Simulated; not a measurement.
**Molecular dynamics of HfO$_{2}$**

The input (input.yaml):

```yaml
accuracy: low
crystal:
  lattice:
    - [5.337114, 0.0, 0.0]
    - [0.0, 5.396277, 0.0]
    - [-0.917953, 0.0, 5.45108]
  atoms:
    - { symbol: Hf, position: [0.2761358, 0.4580647, 0.7079073] }
    - { symbol: Hf, position: [0.7238642, 0.9580647, 0.7920927] }
    - { symbol: Hf, position: [0.7238642, 0.5419353, 0.2920927] }
    - { symbol: Hf, position: [0.2761358, 0.0419353, 0.2079073] }
    - { symbol: O, position: [0.4479978, 0.742526, 0.978578] }
    - { symbol: O, position: [0.5520022, 0.2425259, 0.521422] }
    - { symbol: O, position: [0.5520022, 0.257474, 0.021422] }
    - { symbol: O, position: [0.4479978, 0.757474, 0.478578] }
    - { symbol: O, position: [0.0683608, 0.3307589, 0.3462528] }
    - { symbol: O, position: [0.9316392, 0.8307589, 0.1537472] }
    - { symbol: O, position: [0.9316392, 0.6692411, 0.6537472] }
    - { symbol: O, position: [0.0683608, 0.1692411, 0.8462528] }
basis:
  ecutwfc: 420.0
kpoints:
  mp_grid: { grid: [2, 2, 2] }
hamiltonian:
  xc: lda
  pseudopotentials: { kind: paw, paw: { folder: soft_1 } }
scf:
  occupations: { method: fermi_dirac, width: 0.36 }
  lower_state_search: "off"
md:
  timestep: 1.12
  n_steps: 160
  ensemble: nvt_langevin
  temperature: 4200.0
  initial_velocities: maxwell_boltzmann
  seed: 480711
  friction: 0.02
```

Command:

```bash
$ dft run input.yaml --threads 1 --pin off --max-ram 3072MiB --backend cpu --events-out ev --progress --plain --runs-dir out
```

It starts from an unrelaxed structure (largest force component 0.59 eV/Å).

Output, in part (step lines):

```
md step     0: t =     0.00 fs  T =  3850.0 K  F+E_penalty+E_count = -66372.71712762 eV  E_kin = 5.971812 eV  (11 SCF iters)
md step     1: t =     1.12 fs  T =  4019.9 K  F+E_penalty+E_count = -66372.66134410 eV  E_kin = 6.235273 eV  (9 SCF iters)
md step     2: t =     2.24 fs  T =  3894.5 K  F+E_penalty+E_count = -66372.55110518 eV  E_kin = 6.040803 eV  (9 SCF iters)
md step     3: t =     3.36 fs  T =  3717.3 K  F+E_penalty+E_count = -66372.39371714 eV  E_kin = 5.766029 eV  (9 SCF iters)
md step     4: t =     4.48 fs  T =  3287.0 K  F+E_penalty+E_count = -66372.20242053 eV  E_kin = 5.098567 eV  (9 SCF iters)
md step     5: t =     5.60 fs  T =  2635.7 K  F+E_penalty+E_count = -66371.98615311 eV  E_kin = 4.088219 eV  (7 SCF iters)
md step     6: t =     6.72 fs  T =  2551.3 K  F+E_penalty+E_count = -66371.74715288 eV  E_kin = 3.957393 eV  (7 SCF iters)
md step     7: t =     7.84 fs  T =  2796.5 K  F+E_penalty+E_count = -66371.47083911 eV  E_kin = 4.337730 eV  (7 SCF iters)
[... lines left out ...]
md step   159: t =   178.08 fs  T =  3049.0 K  F+E_penalty+E_count = -66370.94620613 eV  E_kin = 4.729303 eV  (7 SCF iters)
md step   160: t =   179.20 fs  T =  2885.1 K  F+E_penalty+E_count = -66371.11464185 eV  E_kin = 4.475169 eV  (9 SCF iters)
```

The steps, from the saved trajectory:

| time (fs) | T (K) | potential energy less start (eV) |
| --- | --- | --- |
| 0.0 | 3850 | 0.000 |
| 5.6 | 2636 | 0.731 |
| 11.2 | 2254 | 2.060 |
| 16.8 | 2676 | 2.919 |
| 22.4 | 2496 | 3.258 |
| 28.0 | 3096 | 3.407 |
| 33.6 | 3272 | 3.228 |
| 39.2 | 3591 | 3.300 |
| 44.8 | 2956 | 3.897 |
| 50.4 | 3629 | 4.156 |
| 56.0 | 4037 | 3.367 |
| 61.6 | 4377 | 3.231 |
| 67.2 | 4795 | 4.320 |
| 72.8 | 3999 | 5.780 |
| 78.4 | 4404 | 6.213 |
| 84.0 | 5367 | 5.018 |
| 89.6 | 6149 | 4.117 |
| 95.2 | 5249 | 4.341 |
| 100.8 | 4088 | 5.997 |
| 106.4 | 2760 | 6.882 |
| 112.0 | 3525 | 5.168 |
| 117.6 | 5015 | 4.286 |
| 123.2 | 4790 | 4.359 |
| 128.8 | 3382 | 5.015 |
| 134.4 | 3603 | 5.088 |
| 140.0 | 3242 | 4.883 |
| 145.6 | 2775 | 5.306 |
| 151.2 | 3453 | 4.782 |
| 156.8 | 3927 | 3.314 |
| 162.4 | 4292 | 2.764 |
| 168.0 | 2716 | 3.168 |
| 173.6 | 2236 | 2.621 |
| 179.2 | 2885 | 1.602 |

All steps were run. The mean temperature of the second half is 11 % below the set value. A run of 0.18 ps of so small a system gives no equilibrium averages. Limits of this set-up: coarse k mesh, PAW files made for another functional, low accuracy level.

Mean squared displacements from the first frame to the last, about the centre of mass: Hf 0.06 Å², O 0.06 Å².

Last frame:

```xyz
12
Lattice="5.3371 0.0000 0.0000 0.0000 5.3963 0.0000 -0.9180 0.0000 5.4511" Properties=species:S:1:pos:R:3
Hf 1.084 2.559 3.597
Hf 3.674 4.957 4.359
Hf 3.689 2.807 1.483
Hf 1.674 0.295 0.886
O 1.736 3.757 5.450
O 2.455 1.326 2.572
O 3.117 1.269 0.118
O 2.161 3.960 2.460
O 0.062 1.710 1.680
O 4.883 4.508 0.776
O 4.566 3.518 3.400
O -0.099 0.685 4.536
```

Time of the run: 16 min on 1 thread of Arm Neoverse V2 (shared host), peak memory 0.56 GiB.
